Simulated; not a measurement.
# NaSe: single point in Python

What energy and properties does NaSe have at the given structure? The task is a single point, for NaSe.

Computed with the Python package of the program. Level of theory: DFT r2SCAN, plane waves, PAW.

## Step 1: The structure

Symmetry: P1, No. 1, triclinic system. Conventional cell: a = 4.553 Å, b = 4.663 Å, c = 10.616 Å, α = 88.82°, β = 89.82°, γ = 60.78°. Na (site symmetry 1) is surrounded by 6 Se at 3.00 to 3.06 Å. Around Na (site symmetry 1) lie 6 Se at 2.96 to 3.13 Å. Na (site symmetry 1) is surrounded by 6 Se at 2.92 to 2.98 Å. Na (site symmetry 1) is surrounded by 6 Se at 2.87 to 2.98 Å. Se (site symmetry 1) is surrounded by 1 Se at 2.42 Å and 6 Na at 2.87 to 3.11 Å. Se (site symmetry 1) is surrounded by 1 Se at 2.44 Å and 6 Na at 2.92 to 3.06 Å. Se (site symmetry 1) has 1 Se at 2.44 Å and 6 Na at 2.92 to 3.13 Å as nearest neighbours. Se (site symmetry 1) is surrounded by 1 Se at 2.42 Å and 6 Na at 2.90 to 3.05 Å.

The script holds or builds the structure itself.

## Step 2: The code

Contents of scf.py:

```python
'''Single point of NaSe, distorted.'''

import dft as az
import matplotlib.pyplot as plt
import numpy as np
from pymatgen.core import Structure

KMESH = (3, 3, 2)
FUNCTIONAL = 'r2SCAN'


def main() -> None:
    structure = (
        az.Lattice.of([4.66228, -0.06348, 0.04752], [-2.38611, 4.00648, -0.04048], [0.11002, -0.04469, 10.6152])
        .atom('Na', [0.99988, 0.00036, 0.99902])
        .atom('Na', [0.00289, 0.00574, 0.50041])
        .atom('Na', [0.33348, 0.66325, 0.25184])
        .atom('Na', [0.65644, 0.32359, 0.74763])
        .atom('Se', [0.33548, 0.66697, 0.63426])
        .atom('Se', [0.65586, 0.32395, 0.13453])
        .atom('Se', [0.6593, 0.33838, 0.36457])
        .atom('Se', [0.33269, 0.66492, 0.86239])
    )

    # functional, basis and sampling
    setup = (
        structure.calculation()
        .kpoints(*KMESH)
        .occupations(az.OccupationsMethod.FERMI_DIRAC)
        .functional(FUNCTIONAL)
        .basis(39 * az.Ry)
        .density_of_states(energy_step=0.1, method='smearing', broadening_width=0.1, projected=True)
        .stress()
    )
    out = setup.run(threads=1, backend='cpu')
    report = out.report

    for key in ('converged', 'n_iterations', 'n_electrons', 'n_kpoints', 'n_pw', 'n_symmetry_ops', 'free_energy_ev', 'fermi_energy_ev'):
        print(f'{key:18s} {report[key]}')

    dos = out.density_of_states()
    energy = np.asarray(dos.energies_ev) - dos.fermi_ev
    projected = out.projected_density_of_states()
    fig, ax = plt.subplots(figsize=(5, 3.4))
    for name in sorted({site.species for site in projected.sites}):
        curve = sum(np.sum(part.g_bin_mean_per_ev, axis=0) for site in projected.sites if site.species == name for shell in site.shells for part in shell.curves)
        ax.plot(energy, curve, label=name)
        window = (energy > -4) & (energy <= 0)
        print(f'{name}: {curve[window].sum() * (energy[1] - energy[0]):.3f} projected states in the 4 eV under E_F')
    ax.set(xlim=(-8, 6), xlabel='E - E_F (eV)', ylabel='states/eV')
    ax.legend()
    fig.savefig('pdos.png', dpi=100)

    # pressure is a third of the trace
    print('pressure by term (GPa)')
    for term, tensor in report['stress_terms_gpa'].items():
        if np.any(tensor):
            print(f'  {term:28s} {np.trace(np.array(tensor)) / 3:12.3f}')
    print(f'  {"total":28s} {np.trace(np.array(report["stress_gpa"])) / 3:12.3f}')

    final = Structure(out.lattice.cell_ang, [s.symbol for s in out.lattice.sites], [s.position_frac for s in out.lattice.sites])
    distances = np.array([n.nn_distance for shell in final.get_all_neighbors(5.0) for n in shell])
    values, counts = np.unique(distances.round(2), return_counts=True)
    print('distance (A)  neighbours per atom')
    for value, count in list(zip(values, counts))[:14]:
        print(f'{value:10.2f} {count / len(final):10.2f}')


if __name__ == '__main__':
    main()
```

## Step 3: The calls as engine input

The engine receives this input:

```yaml
crystal:
  lattice:
    - [4.66228, -0.06348, 0.04752]
    - [-2.38611, 4.00648, -0.04048]
    - [0.11002, -0.04469, 10.6152]
  atoms:
    - { symbol: Na, position: [0.99988, 0.00036, 0.99902] }
    - { symbol: Na, position: [0.00289, 0.00574, 0.50041] }
    - { symbol: Na, position: [0.33348, 0.66325, 0.25184] }
    - { symbol: Na, position: [0.65644, 0.32359, 0.74763] }
    - { symbol: Se, position: [0.33548, 0.66697, 0.63426] }
    - { symbol: Se, position: [0.65586, 0.32395, 0.13453] }
    - { symbol: Se, position: [0.6593, 0.33838, 0.36457] }
    - { symbol: Se, position: [0.33269, 0.66492, 0.86239] }
basis:
  ecutwfc: 530.622031796766
kpoints:
  mp_grid:
    grid: [3, 3, 2]
hamiltonian:
  xc: r2scan
scf:
  occupations:
    method: fermi_dirac
output:
  dos:
    de: 0.1
    method:
      smearing:
        sigma: 0.1
    projected: true
  stress: true
```

## Step 4: Running it

Command:

```bash
$ python scf.py
```

What it wrote:

```text
converged          True
n_iterations       7
n_electrons        100.0
n_kpoints          10
n_pw               5459
n_symmetry_ops     1
free_energy_ev     -27874.840066680885
fermi_energy_ev    5.34662681651623
Na: 0.569 projected states in the 4 eV under E_F
Se: 14.961 projected states in the 4 eV under E_F
pressure by term (GPa)
  kinetic                           522.838
  hartree                          1901.275
  ewald                           -2432.917
  local_pseudopotential              10.987
  nonlocal_pseudopotential          -96.602
  augmentation                      220.828
  nlcc                              -85.590
  xc                                -39.877
  augmentation_tail                  -0.001
  scf_correction                      0.000
  pulay_correction                    0.004
  total                               0.945
distance (A)  neighbours per atom
      2.42       0.25
      2.44       0.25
      2.87       0.25
      2.90       0.25
      2.92       0.50
      2.93       0.50
      2.94       0.75
      2.96       0.25
      2.97       0.25
      2.98       0.75
      2.99       0.25
      3.00       0.25
      3.01       0.25
      3.02       0.25
```

Run time: 28 s. Hardware: 1 thread of Intel Xeon Platinum 8375C at 2.90GHz (Ice Lake), shared host; peak memory 0.94 GiB.

Lines on the test bed's own set-up are left out of the output.

## Step 5: What the engine kept of the run

From the engine's report, whether the script printed it or not:

```csv
item,value
SCF cycles in all,7
k-points solved,10
plane waves,5459
bands,60
valence electrons,100
free energy (eV),-27874.84007
Fermi level (eV),5.347
"lowest empty less highest filled level on the mesh, by band count (eV)",0.860
pressure (GPa; positive when compressed),0.94
```

## Step 6: Density of states

From dos.tsv among the run's results, states per cell in windows of 2 eV from the Fermi level (on a coarse mesh the curve is spiky, and it ends where the bands solved end):

```csv
from,to,states
-10,-8,0.00
-8,-6,0.00
-6,-4,4.29
-4,-2,8.62
-2,0,7.09
0,2,3.20
2,4,3.89
4,6,5.36
6,8,7.54
```

## Step 7: Results

| quantity | value |
| --- | --- |
| free energy | -27874.8401 eV (-3484.3550 eV/atom) |
| pressure | 0.94 GPa |

What this shows: The pressure of 0.9 GPa means that the cell would grow if relaxed at this level. Reading the output:
- Along an axis with an odd division the mesh misses the point at one half; a gap read on a finite mesh is an upper bound on this functional's gap.
- Only differences from the Fermi energy are physical; the zero of the scale is a convention.
- Pressure is positive in compression.
- In a crystal with a gap the Fermi level's place inside it depends on smearing and mesh.
- The crystal has a gap of about 0.86 eV on the mesh; any density of states at or just above the Fermi level is the tail of the broadening.
- The cell is a database structure, distorted on purpose.
- The computed bands are complete only to about 6.2 eV above the Fermi level; beyond that the density of states is undercounted. The atoms and cell were moved off the listed structure at random before the run.
